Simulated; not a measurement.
# CdPd: biaxial against axial strain, part 2 of 2

The task, for CdPd: strain the cell in the xy plane and along z independently.

DFT LDA, scalar-relativistic, plane waves, PAW. The steps go on from the part before.

## Step 8: Point p = 0.000, q = -0.080

File input.yaml:

```yaml
crystal:
  lattice:
    - [3.0276, 0.0, 0.0]
    - [0.0, 3.0276, 0.0]
    - [0.0, 0.0, 3.34052]
  atoms:
    - { symbol: Cd, position: [0.0, 0.0, 0.0] }
    - { symbol: Pd, position: [0.5, 0.5, 0.5] }
basis:
  ecutwfc: 420
kpoints:
  mp_grid: { grid: [16, 16, 14] }
hamiltonian:
  xc: lda
scf:
  occupations: { method: gaussian, width: 0.15 }
output:
  forces: true
  stress: true
  eigenvalues: true
```

Log, shortened:

```text
[...]
SCF converged after 7 iterations
Free energy (F): -14963.317588 eV
[...]
E sigma→0 (E₀):  -14963.313825 eV
Entropy (-TS):   -0.007525 eV (-3.763 meV/atom)
Fermi energy:    20.158501 eV
[...]
--- Forces (eV/Å), atoms counted from 1 ---
  atom   1  Cd    -0.00000000     0.00000000     0.00000000
  atom   2  Pd     0.00000000     0.00000000     0.00000000
[...]
--- Stress (GPa, compression-positive) ---
        6.318295       0.000000       0.000000
        0.000000       6.318295       0.000000
        0.000000       0.000000       8.370750
  P = ⅓ Tr σ = 7.0024 GPa (70.024 kbar)
--- Band table (eV; the first three rows and the last of 360) ---
  k-point 0: bands = ["-82.2778", "-64.1924", "-43.4109", "-43.4109", "-43.3999", "-30.0056", "-29.9710", "-29.9710", "10.4666", "10.5391", "10.8021", "11.6178", "11.6178", "11.8233", "16.4157", "16.7650", "18.2779", "18.2779", "18.4188", "24.6533", "27.5830", "27.5830", "31.8596"]
[...]
```

Wall time 9.5 s (1 thread of an Arm CPU, shared host); peak memory 0.45 GiB.

## Step 9: At p = 0.000, q = 0.080

input.yaml: that of step 8 with these lines changed.

```diff
@@ -4,3 +4,3 @@
     - [0.0, 3.0276, 0.0]
-    - [0.0, 0.0, 3.34052]
+    - [0.0, 0.0, 3.92148]
   atoms:
```

Log, shortened:

```text
Warning: RAYON_NUM_THREADS=1 ignored (pool sized by the plan → 1); use --threads N
[...]
[... 4 set-up lines as earlier in the session ...]
[...]
Crystal: 2 atoms, lattice volume = 35.946 Å³
Basis set: ecut = 420 eV, 693 PW (Γ)
Bands: 23, of which v1, the nominal top of the filled ones, is band 19 counted from 1 (18 counted from 0)
[... 1 set-up line as earlier in the session ...]
Space group: P4/mmm (ITA 123), of the structure as read, at distance tolerance 3.3e-5 Å
k-points: 360 of 3584
[...]
SCF iter   1: F=—  HF=-14963.173096 eV  |F-HF|=—  |Δ(HF+E_count)|=         —  Δρ=1.58e-2  dr2=9.97e-2  ethr=1.77e-3  ⟨swp⟩=5.0  Hψ=32719  notcnv=0
[...]
SCF iter   7: F=-14963.151262 eV  HF=-14963.151262 eV  |F-HF|=2.71e-8  |Δ(HF+E_count)|=   2.65e-7  Δρ=8.24e-6  dr2=3.91e-8  ethr=2.63e-10  ⟨swp⟩=3.5  Hψ=32650  notcnv=0
[...]
SCF converged after 7 iterations
Free energy (F): -14963.151262 eV
[...]
E sigma→0 (E₀):  -14963.148551 eV
Entropy (-TS):   -0.005421 eV (-2.711 meV/atom)
Fermi energy:    16.264289 eV
[...]
--- Forces (eV/Å), atoms counted from 1 ---
  atom   1  Cd     0.00000000     0.00000000     0.00000000
  atom   2  Pd     0.00000000    -0.00000000    -0.00000000
[...]
--- Stress (GPa, compression-positive) ---
      -12.784679      -0.000000      -0.000000
       -0.000000     -12.784679      -0.000000
       -0.000000      -0.000000     -15.613473
  P = ⅓ Tr σ = -13.7276 GPa (-137.276 kbar)
--- Band table (eV; the first three rows and the last of 360) ---
  k-point 0: bands = ["-85.8743", "-67.5498", "-47.0078", "-47.0078", "-46.9713", "-33.3957", "-33.2846", "-33.2846", "7.1410", "7.3729", "8.1638", "8.1638", "8.2018", "8.4069", "13.0029", "13.3438", "14.7618", "14.7618", "15.1482", "18.2913", "23.5022", "24.8529", "24.8529"]
[...]
```

Wall time 11 s (1 thread of an Arm CPU, shared host); peak memory 0.48 GiB.

## Step 10: At p = 0.080, q = -0.080

input.yaml: that of step 9 with these lines changed.

```diff
@@ -2,5 +2,5 @@
   lattice:
-    - [3.0276, 0.0, 0.0]
-    - [0.0, 3.0276, 0.0]
-    - [0.0, 0.0, 3.92148]
+    - [3.269808, 0.0, 0.0]
+    - [0.0, 3.269808, 0.0]
+    - [0.0, 0.0, 3.34052]
   atoms:
```

Log, shortened:

```text
[...]
SCF converged after 7 iterations
Free energy (F): -14963.162018 eV
[...]
E sigma→0 (E₀):  -14963.157839 eV
Entropy (-TS):   -0.008359 eV (-4.180 meV/atom)
Fermi energy:    16.437922 eV
[...]
--- Forces (eV/Å), atoms counted from 1 ---
  atom   1  Cd    -0.00000000     0.00000000     0.00000000
  atom   2  Pd     0.00000000    -0.00000000     0.00000000
[...]
--- Stress (GPa, compression-positive) ---
      -12.897416       0.000000       0.000000
        0.000000     -12.897416       0.000000
        0.000000       0.000000     -12.747586
  P = ⅓ Tr σ = -12.8475 GPa (-128.475 kbar)
--- Band table (eV; the first three rows and the last of 360) ---
  k-point 0: bands = ["-85.6594", "-67.4442", "-46.7873", "-46.7873", "-46.7842", "-33.2374", "-33.2337", "-33.2337", "7.5720", "7.6012", "8.2785", "8.3338", "8.3338", "8.3654", "13.4910", "13.5509", "14.8418", "14.8418", "14.8733", "22.0501", "22.6434", "22.6434", "27.5966"]
[...]
```

It took 12 s on 1 thread of an Arm CPU, shared host; peak memory 0.48 GiB.

## Step 11: At p = 0.080, q = 0.000

input.yaml: that of step 10 with these lines changed.

```diff
@@ -4,3 +4,3 @@
     - [0.0, 3.269808, 0.0]
-    - [0.0, 0.0, 3.34052]
+    - [0.0, 0.0, 3.631]
   atoms:
```

Log, shortened:

```text
[...]
SCF converged after 7 iterations
Free energy (F): -14962.864901 eV
[...]
E sigma→0 (E₀):  -14962.859935 eV
Entropy (-TS):   -0.009934 eV (-4.967 meV/atom)
Fermi energy:    14.710186 eV
[...]
--- Forces (eV/Å), atoms counted from 1 ---
  atom   1  Cd    -0.00000000     0.00000000     0.00000000
  atom   2  Pd     0.00000000    -0.00000000     0.00000000
[...]
--- Stress (GPa, compression-positive) ---
      -18.193746       0.000000       0.000000
        0.000000     -18.193746       0.000000
        0.000000       0.000000     -17.413360
  P = ⅓ Tr σ = -17.9336 GPa (-179.336 kbar)
--- Band table (eV; the first three rows and the last of 360) ---
  k-point 0: bands = ["-87.3149", "-69.0111", "-48.4463", "-48.4463", "-48.4300", "-34.8113", "-34.7922", "-34.7922", "6.0176", "6.1357", "6.6871", "6.6871", "6.7908", "7.1076", "11.8959", "12.0925", "13.1818", "13.1818", "13.3254", "18.7589", "21.4179", "21.4179", "23.7249"]
[...]
```

Wall time 12 s (1 thread of an Arm CPU, shared host); peak memory 0.49 GiB.

## Step 12: p = 0.080, q = 0.080

input.yaml: that of step 11 with these lines changed.

```diff
@@ -4,3 +4,3 @@
     - [0.0, 3.269808, 0.0]
-    - [0.0, 0.0, 3.631]
+    - [0.0, 0.0, 3.92148]
   atoms:
```

Log, shortened:

```text
[...]
SCF converged after 7 iterations
Free energy (F): -14962.496888 eV
[...]
E sigma→0 (E₀):  -14962.492608 eV
Entropy (-TS):   -0.008558 eV (-4.279 meV/atom)
Fermi energy:    13.232741 eV
[...]
--- Forces (eV/Å), atoms counted from 1 ---
  atom   1  Cd    -0.00000000     0.00000000     0.00000000
  atom   2  Pd     0.00000000     0.00000000     0.00000000
[...]
--- Stress (GPa, compression-positive) ---
      -20.370132       0.000000       0.000000
        0.000000     -20.370132       0.000000
        0.000000       0.000000     -20.312192
  P = ⅓ Tr σ = -20.3508 GPa (-203.508 kbar)
--- Band table (eV; the first three rows and the last of 360) ---
  k-point 0: bands = ["-88.7493", "-70.3275", "-49.8838", "-49.8838", "-49.8571", "-36.1390", "-36.0992", "-36.0992", "4.6436", "4.8217", "5.2796", "5.2796", "5.4009", "6.1125", "10.5750", "10.7918", "11.8094", "11.8094", "12.0414", "16.1437", "20.3412", "20.3823", "20.3823"]
[...]
```

Wall time 12 s (1 thread of an Arm CPU, shared host); peak memory 0.51 GiB.

## Step 13: At p = -0.080, q = -0.040

input.yaml: that of step 12 with these lines changed.

```diff
@@ -2,5 +2,5 @@
   lattice:
-    - [3.269808, 0.0, 0.0]
-    - [0.0, 3.269808, 0.0]
-    - [0.0, 0.0, 3.92148]
+    - [2.785392, 0.0, 0.0]
+    - [0.0, 2.785392, 0.0]
+    - [0.0, 0.0, 3.48576]
   atoms:
```

Log, shortened:

```text
[...]
SCF converged after 6 iterations
Free energy (F): -14962.867546 eV
[...]
E sigma→0 (E₀):  -14962.865350 eV
Entropy (-TS):   -0.004393 eV (-2.197 meV/atom)
Fermi energy:    23.609625 eV
[...]
--- Forces (eV/Å), atoms counted from 1 ---
  atom   1  Cd    -0.00000000     0.00000000     0.00000000
  atom   2  Pd     0.00000000     0.00000000     0.00000000
[...]
--- Stress (GPa, compression-positive) ---
       39.571654       0.000000       0.000000
        0.000000      39.571654       0.000000
        0.000000       0.000000      38.765394
  P = ⅓ Tr σ = 39.3029 GPa (393.029 kbar)
--- Band table (eV; the first three rows and the last of 360) ---
  k-point 0: bands = ["-79.2541", "-61.0939", "-40.3821", "-40.3821", "-40.3717", "-26.9830", "-26.8056", "-26.8056", "12.8398", "12.9024", "13.3806", "14.5927", "14.5927", "15.1187", "18.9078", "19.6752", "21.6099", "21.6099", "21.9822", "26.0382", "32.9271", "32.9271", "34.1466"]
[...]
```

It took 7.3 s on 1 thread of an Arm CPU, shared host; peak memory 0.44 GiB.

## Step 14: At p = -0.080, q = 0.040

input.yaml: that of step 13 with these lines changed.

```diff
@@ -4,3 +4,3 @@
     - [0.0, 2.785392, 0.0]
-    - [0.0, 0.0, 3.48576]
+    - [0.0, 0.0, 3.77624]
   atoms:
```

Log, shortened:

```text
Warning: RAYON_NUM_THREADS=1 ignored (pool sized by the plan → 1); use --threads N
[...]
[... 4 set-up lines as earlier in the session ...]
[...]
Crystal: 2 atoms, lattice volume = 29.298 Å³
Basis set: ecut = 420 eV, 569 PW (Γ)
Bands: 23, of which v1, the nominal top of the filled ones, is band 19 counted from 1 (18 counted from 0)
[... 2 set-up lines as earlier in the session ...]
k-points: 360 of 3584
[...]
SCF iter   1: F=—  HF=-14963.219007 eV  |F-HF|=—  |Δ(HF+E_count)|=         —  Δρ=1.35e-2  dr2=4.85e-2  ethr=1.77e-3  ⟨swp⟩=5.0  Hψ=32215  notcnv=0
[...]
SCF iter   7: F=-14963.206490 eV  HF=-14963.206490 eV  |F-HF|=7.73e-9  |Δ(HF+E_count)|=   1.01e-7  Δρ=5.73e-6  dr2=1.09e-8  ethr=2.63e-10  ⟨swp⟩=5.3  Hψ=33342  notcnv=0
[...]
SCF converged after 7 iterations
Free energy (F): -14963.206490 eV
[...]
E sigma→0 (E₀):  -14963.204353 eV
Entropy (-TS):   -0.004272 eV (-2.136 meV/atom)
Fermi energy:    21.243027 eV
[...]
--- Forces (eV/Å), atoms counted from 1 ---
  atom   1  Cd     0.00000000    -0.00000000     0.00000000
  atom   2  Pd     0.00000000    -0.00000000     0.00000000
[...]
--- Stress (GPa, compression-positive) ---
       18.682307       0.000000       0.000000
        0.000000      18.682307       0.000000
        0.000000       0.000000      11.159013
  P = ⅓ Tr σ = 16.1745 GPa (161.745 kbar)
--- Band table (eV; the first three rows and the last of 360) ---
  k-point 0: bands = ["-81.3663", "-63.0513", "-42.4904", "-42.4904", "-42.4610", "-28.9496", "-28.7321", "-28.7321", "10.9908", "11.0855", "11.7673", "12.6455", "12.6455", "13.1202", "16.9092", "17.5265", "19.5481", "19.5481", "20.0904", "22.5740", "29.5123", "31.2677", "31.2677"]
[...]
```

Run time: 8.7 s. Hardware: 1 thread of an Arm CPU, shared host; peak memory 0.45 GiB.

## Step 15: Results of the scan

Energy above the undisturbed cell in meV/atom; points alike by symmetry are filled in, and a dash was not computed:

| p \ q | -0.080 | -0.040 | 0.000 | 0.040 | 0.080 |
| --- | --- | --- | --- | --- | --- |
| -0.080 | 399.4 | 232.6 | 123.6 | 63.1 | 42.3 |
| -0.040 | – | – | – | – | – |
| 0.000 | 7.6 | – | 0.0 | – | 90.7 |
| 0.040 | – | – | – | – | – |
| 0.080 | 85.4 | – | 233.9 | – | 417.9 |

Pressure in GPa:

| p \ q | -0.080 | -0.040 | 0.000 | 0.040 | 0.080 |
| --- | --- | --- | --- | --- | --- |
| -0.080 | 55.6 | 39.3 | 26.4 | 16.2 | 8.2 |
| -0.040 | – | – | – | – | – |
| 0.000 | 7.0 | – | -6.2 | – | -13.7 |
| 0.040 | – | – | – | – | – |
| 0.080 | -12.8 | – | -17.9 | – | -20.4 |

## Step 16: Outcome

What follows sums up all 2 parts.

```
                         quantity                                      value
                    highest point  417.9 meV/atom at (p, q) = (0.080, 0.080)
lowest point away from the origin            7.6 meV/atom at (0.000, -0.080)
```

In words: The undisturbed cell is the lowest computed point. At |p| = |q| = 0.080, points where p and q have the same sign cost 408.7 meV/atom on average, those of opposite sign 63.8: stretching in the plane is cheaper with a contraction along z.
